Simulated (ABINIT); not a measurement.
# TePb2S (R-3m) in ABINIT: single point with PBEsol

Aim: the single point of TePb2S with PBEsol.

Everything below comes from runs of ABINIT 10.8.3 (patched build). Logs are shortened: lines on timing, memory, paths and dates and some standing lists are left out, and cuts for length are marked. The log counts tension as positive stress, the text compression.

### Step 1. The structure

The structure is trigonal, space group R-3m (No. 166). The conventional cell has a = 4.444 Å, b = 4.444 Å, c = 21.780 Å, α = 90.00°, β = 90.00°, γ = 120.00°. Pb (site symmetry 3m) has 3 S at 3.04 Å and 3 Te at 3.25 Å as nearest neighbours. Around Te (site symmetry -3m) lie 6 Pb at 3.25 Å. S (site symmetry -3m) is surrounded by 6 Pb at 3.04 Å.

The cell comes from a database or a generator and needn't be the stable form of this composition.

### Step 2. Single point, PBEsol

Contents of run.abi:

```
# Pseudopotentials
pp_dirpath "./"
pseudos "Pb.GGA_PBE-JTH_sp.xml, Te.GGA_PBE-JTH.xml, S.GGA_PBE-JTH.xml"

# Structure
acell 3*1.0 Angstrom
rprim
     2.2219760738     1.2828584843     7.2598916063
    -2.2219760738     1.2828584843     7.2598916063
     0.0000000000    -2.5657169687     7.2598916063
ntypat 3
znucl 82 52 16
natom 4
typat 1 1 2 3
xred
     0.2582880000     0.2582880000     0.2582880000
     0.7417120000     0.7417120000     0.7417120000
     0.5000000000     0.5000000000     0.5000000000
     0.0000000000     0.0000000000     0.0000000000

# Plane-wave basis
ecut 15.0
pawecutdg 30.0

# k points
kptopt 1
ngkpt 5 5 5
nshiftk 1
shiftk 0.0 0.0 0.0

# Exchange and correlation
ixc -116133

# Bands and occupations
nband 14
occopt 3
tsmear 0.00183747

# SCF cycle
nstep 100
tolvrs 1.0e-9

# Output
iomode 3
prtwf 0
prtden 0
prteig 0
prtebands 0
enunit 1
```

Potentials or basis: JTH PAW PBE v2.0 sp.

On the command line:

```console
$ abinit run.abi > log 2>&1
```

run.abo:

```text
.Version 10.8.3 of ABINIT
 Symmetries : space group R-3 m (#166); Bravais hR (rhombohedral)
================================================================================
 Values of the parameters that define the memory need of the present run
     intxc =       0    ionmov =       0      iscf =      17    lmnmax =      13
     lnmax =       5     mgfft =      54  mpssoang =       3    mqgrid =    3001
     natom =       4  nloc_mem =       2    nspden =       1   nspinor =       1
    nsppol =       1      nsym =      12    n1xccc =       1    ntypat =       3
    occopt =       3   xclevel =       2
       mpw =        2352          nfft =      157464          nkpt =          19
 PAW method is used; the additional fine FFT grid is defined by:
   mgfftf=        72    nfftf =    373248
================================================================================
================================================================================

--------------------------------------------------------------------------------
------------- Echo of variables that govern the present computation ------------
--------------------------------------------------------------------------------
 -outvars: echo values of preprocessed input variables --------
            acell      1.8897261259E+00  1.8897261259E+00  1.8897261259E+00 Bohr
              amu      2.07200000E+02  1.27600000E+02  3.20660000E+01
             ecut      1.50000000E+01 Hartree
           enunit           1
              ixc     -116133
         kptrlatt        5    0    0      0    5    0      0    0    5
          kptrlen      4.19892624E+01
            natom           4
            nband          14
            ngfft          54      54      54
          ngfftdg          72      72      72
             nkpt          19
            nstep         100
             nsym          12
           ntypat           3
           occopt           3
        pawecutdg      3.00000000E+01 Hartree
         pawxcdev           0
           prtden           0
        prtebands           0
           prteig           0
            prtwf           0
            rprim      2.2219760738E+00  1.2828584843E+00  7.2598916063E+00
                      -2.2219760738E+00  1.2828584843E+00  7.2598916063E+00
                       0.0000000000E+00 -2.5657169687E+00  7.2598916063E+00
          spgroup         166
           tolvrs      1.00000000E-09
           tsmear      1.83747000E-03 Hartree
            typat      1  1  2  3
           useylm           1
           xangst     -3.9600472744E-17 -2.5828856096E-11  5.6254286496E+00
                       4.5443977958E-17 -7.4171405283E-11  1.6154246169E+01
                       1.1687010429E-17 -5.0000226827E-11  1.0889837409E+01
                       0.0000000000E+00  0.0000000000E+00  0.0000000000E+00
            xcart     -7.4834047942E-17 -4.8809464167E-11  1.0630519489E+01
                       8.5876672412E-17 -1.4016364236E-10  3.0527101030E+01
                       2.2085248941E-17 -9.4486734936E-11  2.0578810260E+01
                       0.0000000000E+00  0.0000000000E+00  0.0000000000E+00
             xred      2.5828800000E-01  2.5828800000E-01  2.5828800000E-01
                       7.4171200000E-01  7.4171200000E-01  7.4171200000E-01
                       5.0000000000E-01  5.0000000000E-01  5.0000000000E-01
                       0.0000000000E+00  0.0000000000E+00  0.0000000000E+00
            znucl       82.00000   52.00000   16.00000

================================================================================

 chkinp: Checking input parameters for consistency.

================================================================================
== DATASET  1 ==================================================================

--- !DatasetInfo
iteration_state: {dtset: 1, }
dimensions: {natom: 4, nkpt: 19, mband: 14, nsppol: 1, nspinor: 1, nspden: 1, mpw: 2352, }
cutoff_energies: {ecut:  15.0, pawecutdg:  30.0, }
electrons: {nelect:   2.00000000E+01, charge:   0.00000000E+00, occopt:   3.00000000E+00, tsmear:   1.83747000E-03, }
meta: {optdriver: 0, ionmov: 0, optcell: 0, iscf: 17, paral_kgb: 0, }
...

 Real(R)+Recip(G) space primitive vectors, cartesian coordinates (Bohr,Bohr^-1):
 R(1)=  4.1989262  2.4242512 13.7192068  G(1)=  0.1190781  0.0687498  0.0242968
 R(2)= -4.1989262  2.4242512 13.7192068  G(2)= -0.1190781  0.0687498  0.0242968
 R(3)=  0.0000000 -4.8485024 13.7192068  G(3)=  0.0000000 -0.1374995  0.0242968
 Unit cell volume ucvol=  8.3790758E+02 bohr^3
 Angles (23,13,12)=  3.35448375E+01  3.35448375E+01  3.35448375E+01 degrees

 Coarse grid specifications (used for wave-functions):

 getcut: wavevector=  0.0000  0.0000  0.0000  ngfft=  54  54  54
         ecut(hartree)=     15.000   => boxcut(ratio)=   2.13024

 Fine grid specifications (used for densities):

 getcut: wavevector=  0.0000  0.0000  0.0000  ngfft=  72  72  72
         ecut(hartree)=     30.000   => boxcut(ratio)=   2.00688

--- Pseudopotential description ------------------------------------------------
- pspini: atom type   1  psp file is ./Pb.GGA_PBE-JTH_sp.xml
 Pseudopotential format is: paw10
 basis_size (lnmax)=  5 (lmn_size= 13), orbitals=   0   0   1   1   2
 Spheres core radius: rc_sph= 2.91365156
 Shapefunction is SIN type: shapef(r)=[sin(pi*r/rshp)/(pi*r/rshp)]**2
 Radius for shape functions =  2.21205640
 Compensation charge density is not taken into account in XC energy/potential

- pspini: atom type   2  psp file is ./Te.GGA_PBE-JTH.xml
 Pseudopotential format is: paw10
 basis_size (lnmax)=  4 (lmn_size=  8), orbitals=   0   0   1   1
 Spheres core radius: rc_sph= 2.31107438
 Shapefunction is SIN type: shapef(r)=[sin(pi*r/rshp)/(pi*r/rshp)]**2
 Radius for shape functions =  2.10488624
 Compensation charge density is not taken into account in XC energy/potential

- pspini: atom type   3  psp file is ./S.GGA_PBE-JTH.xml
 Pseudopotential format is: paw10
 basis_size (lnmax)=  4 (lmn_size=  8), orbitals=   0   0   1   1
 Spheres core radius: rc_sph= 1.90380259
 Shapefunction is SIN type: shapef(r)=[sin(pi*r/rshp)/(pi*r/rshp)]**2
 Radius for shape functions =  1.40128485
 Compensation charge density is not taken into account in XC energy/potential

   3.90191328E+03                                ecore*ucvol(ha*bohr**3)
--------------------------------------------------------------------------------

================================================================================

--- !BeginCycle
iteration_state: {dtset: 1, }
solver: {iscf: 17, nstep: 100, nline: 4, wfoptalg: 10, }
tolerances: {tolvrs: 1.00E-09, }
...

     iter   Etot(hartree)      deltaE(h)  residm     nres2
 ETOT  1  -25.918896138671    -2.592E+01 9.478E-02 2.951E+00
 ETOT  2  -26.144959193141    -2.261E-01 1.119E-02 2.425E+00
 ETOT  3  -26.137305048845     7.654E-03 1.064E-03 3.845E-01
 ETOT  4  -26.136871206853     4.338E-04 1.433E-03 8.824E-02
 ETOT  5  -26.136820352720     5.085E-05 4.961E-04 1.796E-03
 ETOT  6  -26.136830828450    -1.048E-05 2.178E-04 1.918E-04
 ETOT  7  -26.136831235894    -4.074E-07 1.865E-04 1.552E-04
 ETOT  8  -26.136830788721     4.472E-07 9.243E-05 4.390E-06
 ETOT  9  -26.136830833696    -4.497E-08 1.109E-04 2.046E-06
 ETOT 10  -26.136830834669    -9.733E-10 7.552E-05 3.132E-07
 ETOT 11  -26.136830834264     4.055E-10 8.002E-05 2.874E-08
 ETOT 12  -26.136830834281    -1.755E-11 6.536E-05 1.749E-08
 ETOT 13  -26.136830834257     2.448E-11 6.941E-05 3.335E-09
 ETOT 14  -26.136830834250     6.391E-12 5.326E-05 6.375E-11

 At SCF step   14       nres2   =  6.37E-11 < tolvrs=  1.00E-09 =>converged.

 Cartesian components of stress tensor (hartree/bohr^3)
  sigma(1 1)=  8.57523367E-05  sigma(3 2)=  2.59127365E-14
  sigma(2 2)=  8.57523368E-05  sigma(3 1)=  0.00000000E+00
  sigma(3 3)=  8.70159314E-05  sigma(2 1)=  0.00000000E+00

--- !ResultsGS
iteration_state: {dtset: 1, }
comment   : Summary of ground state results
lattice_vectors:
- [  4.1989262,   2.4242512,  13.7192068, ]
- [ -4.1989262,   2.4242512,  13.7192068, ]
- [  0.0000000,  -4.8485024,  13.7192068, ]
lattice_lengths: [  14.55076,   14.55076,   14.55076, ]
lattice_angles: [ 33.545,  33.545,  33.545, ] # degrees, (23, 13, 12)
lattice_volume:   8.3790758E+02
convergence: {deltae:  6.391E-12, res2:  6.375E-11, residm:  5.326E-05, diffor: null, }
etotal    :  -2.61368308E+01
entropy   :   0.00000000E+00
fermie    :  -5.39380048E-02
cartesian_stress_tensor: # hartree/bohr^3
- [  8.57523367E-05,   0.00000000E+00,   0.00000000E+00, ]
- [  0.00000000E+00,   8.57523368E-05,   2.59127365E-14, ]
- [  0.00000000E+00,   2.59127365E-14,   8.70159314E-05, ]
pressure_GPa:  -2.5353E+00
xred      :
- [  2.5829E-01,   2.5829E-01,   2.5829E-01, Pb]
- [  7.4171E-01,   7.4171E-01,   7.4171E-01, Pb]
- [  5.0000E-01,   5.0000E-01,   5.0000E-01, Te]
- [  0.0000E+00,   0.0000E+00,   0.0000E+00,  S]
cartesian_forces: # hartree/bohr
- [  1.24944384E-21,   5.74434740E-20,   6.02582470E-04, ]
- [ -1.24944384E-21,  -5.74434740E-20,  -6.02582470E-04, ]
- [ -0.00000000E+00,  -0.00000000E+00,  -0.00000000E+00, ]
- [ -0.00000000E+00,  -0.00000000E+00,  -0.00000000E+00, ]
force_length_stats: {min:   0.00000000E+00, max:   6.02582470E-04, mean:   3.01291235E-04, }
...

 Integrated electronic density in atomic spheres:
 ------------------------------------------------
 Atom  Sphere_radius  Integrated_density
    1        2.91365          2.48576207
    2        2.91365          2.48576207
    3        2.31107          3.12848153
    4        1.90380          3.46654028

================================================================================

 ----iterations are completed or convergence reached----

 Mean square residual over all n,k,spin=   67.618E-08; max=  53.259E-06
 reduced coordinates (array xred) for    4 atoms
       0.258288000000      0.258288000000      0.258288000000
       0.741712000000      0.741712000000      0.741712000000
       0.500000000000      0.500000000000      0.500000000000
       0.000000000000      0.000000000000      0.000000000000
 rms dE/dt=  5.8456E-03; max dE/dt=  8.2670E-03; dE/dt below (all hartree)
    1      -0.008266953540     -0.008266953540     -0.008266953540
    2       0.008266953540      0.008266953540      0.008266953540
    3       0.000000000000      0.000000000000      0.000000000000
    4       0.000000000000      0.000000000000      0.000000000000

 cartesian coordinates (angstrom) at end:
    1     -0.00000000000000    -0.00000000002583     5.62542864962404
    2      0.00000000000000    -0.00000000007417    16.15424616927596
    3      0.00000000000000    -0.00000000005000    10.88983740945000
    4      0.00000000000000     0.00000000000000     0.00000000000000

 cartesian forces (hartree/bohr) at end:
    1      0.00000000000000     0.00000000000000     0.00060258246970
    2     -0.00000000000000    -0.00000000000000    -0.00060258246970
    3     -0.00000000000000    -0.00000000000000    -0.00000000000000
    4     -0.00000000000000    -0.00000000000000    -0.00000000000000
 frms,max,avg= 2.4600326E-04 6.0258247E-04   0.000E+00  0.000E+00  0.000E+00 h/b

 cartesian forces (eV/Angstrom) at end:
    1      0.00000000000000     0.00000000000000     0.03098603643785
    2     -0.00000000000000    -0.00000000000000    -0.03098603643785
    3     -0.00000000000000    -0.00000000000000    -0.00000000000000
    4     -0.00000000000000    -0.00000000000000    -0.00000000000000
 frms,max,avg= 1.2649996E-02 3.0986036E-02   0.000E+00  0.000E+00  0.000E+00 e/A
 length scales=  1.889726125908  1.889726125908  1.889726125908 bohr
              =  1.000000000000  1.000000000000  1.000000000000 angstroms
 Fermi (or HOMO) energy (eV) =  -1.46773   Average Vxc (eV)=  -9.35056
 Eigenvalues (   eV  ) for nkpt=  19  k points:
 kpt#   1, nband= 14, wtk=  0.00800, kpt=  0.0000  0.0000  0.0000 (reduced coord)
 -14.41704  -12.73794  -10.25625   -7.77196   -3.66052   -3.66052   -3.27274   -2.41925
  -2.41925   -1.80935   -1.12791   -0.15178   -0.15178    2.78628
 prteigrs : prtvol=0 or 1, do not print more k-points.

--- !EnergyTerms
iteration_state     : {dtset: 1, }
comment             : Components of total free energy in Hartree
kinetic             :  9.22024004255866E+00
hartree             :  2.71307939826610E+00
xc                  : -1.58069627836943E+01
Ewald energy        : -2.43972027768745E+01
psp_core            :  4.65673468548998E+00
local_psp           : -8.09315957645626E+00
PAW spherical_terms :  5.57044096442085E+00
internal            : -2.61368300462895E+01
'-kT*entropy'       : -5.45665909094158E-07
total_energy        : -2.61368305919554E+01
total_energy_eV     : -7.11219392483472E+02
...

--- !EnergyTermsDC
iteration_state     : {dtset: 1, }
comment             : '"Double-counting" decomposition of free energy'
band_energy         : -5.00343493478422E+00
Ewald energy        : -2.43972027768745E+01
psp_core            :  4.65673468548998E+00
xc_dc               : -7.51818405347641E+00
PAW spherical_terms :  6.12525679106082E+00
internal            : -2.61368302885844E+01
'-kT*entropy'       : -5.45665909094158E-07
total_energy_dc     : -2.61368308342503E+01
total_energy_dc_eV  : -7.11219399076650E+02
...

--- !EnergyTermsWithPAWCore
iteration_state     : {dtset: 1, }
comment             : 'Components of total free energy, including PAW core contributions'
Total energy        : -4.89434172352768E+04
Total energy DC     : -4.89434172355191E+04
Total energy (eV)   : -1.33181823058732E+06
Total energy DC (eV): -1.33181823059391E+06
...

 Cartesian components of stress tensor (hartree/bohr^3)
  sigma(1 1)=  8.57523367E-05  sigma(3 2)=  2.59127365E-14
  sigma(2 2)=  8.57523368E-05  sigma(3 1)=  0.00000000E+00
  sigma(3 3)=  8.70159314E-05  sigma(2 1)=  0.00000000E+00

-Cartesian components of stress tensor (GPa)         [Pressure= -2.5353E+00 GPa]
- sigma(1 1)=  2.52292085E+00  sigma(3 2)=  7.62379029E-10
- sigma(2 2)=  2.52292085E+00  sigma(3 1)=  0.00000000E+00
- sigma(3 3)=  2.56009709E+00  sigma(2 1)=  0.00000000E+00

== END DATASET(S) ==============================================================
================================================================================

 -outvars: echo values of variables after computation  --------
            acell      1.8897261259E+00  1.8897261259E+00  1.8897261259E+00 Bohr
           etotal     -2.6136830834E+01
            fcart      1.2494438422E-21  5.7443473991E-20  6.0258246970E-04
                      -1.2494438422E-21 -5.7443473991E-20 -6.0258246970E-04
                      -0.0000000000E+00 -0.0000000000E+00 -0.0000000000E+00
                      -0.0000000000E+00 -0.0000000000E+00 -0.0000000000E+00
            rprim      2.2219760738E+00  1.2828584843E+00  7.2598916063E+00
                      -2.2219760738E+00  1.2828584843E+00  7.2598916063E+00
                       0.0000000000E+00 -2.5657169687E+00  7.2598916063E+00
           strten      8.5752336748E-05  8.5752336819E-05  8.7015931427E-05
                       2.5912736495E-14  0.0000000000E+00  0.0000000000E+00
           xangst     -3.9600472744E-17 -2.5828856096E-11  5.6254286496E+00
                       4.5443977958E-17 -7.4171405283E-11  1.6154246169E+01
                       1.1687010429E-17 -5.0000226827E-11  1.0889837409E+01
                       0.0000000000E+00  0.0000000000E+00  0.0000000000E+00
             xred      2.5828800000E-01  2.5828800000E-01  2.5828800000E-01
                       7.4171200000E-01  7.4171200000E-01  7.4171200000E-01
                       5.0000000000E-01  5.0000000000E-01  5.0000000000E-01
                       0.0000000000E+00  0.0000000000E+00  0.0000000000E+00
 Calculation completed.
```

Run time: 99 s. Hardware: 1 thread of Intel Xeon at 2.70GHz, shared host; peak memory 0.25 GiB.

What came out:

```yaml
Free_energy: -711.2194 eV
Largest_force: 0.031 eV/Å
Band_gap_on_the_k_mesh: 0.68 eV, direct
Valence_electrons_inside_the_program's_atomic_spheres: Pb 2.49; Te 3.13; S 3.47
```

Forces on the atoms (eV/Å):
```
Pb   0.000  0.000  0.031
Pb   0.000  0.000 -0.031
Te   0.000  0.000  0.000
S    0.000  0.000  0.000
```

Caveat: the cutoff is too short for stress, so the log's stress isn't used; the PAW data sets were made with another functional, which shifts forces and pressure a little; spin-orbit coupling is left out, which as a rule narrows the gap of such compounds by several tenths of an eV; this set keeps more shells in the core, which shifts pressures and gaps; an odd mesh through Γ misses points on the zone boundary, where band edges often lie.
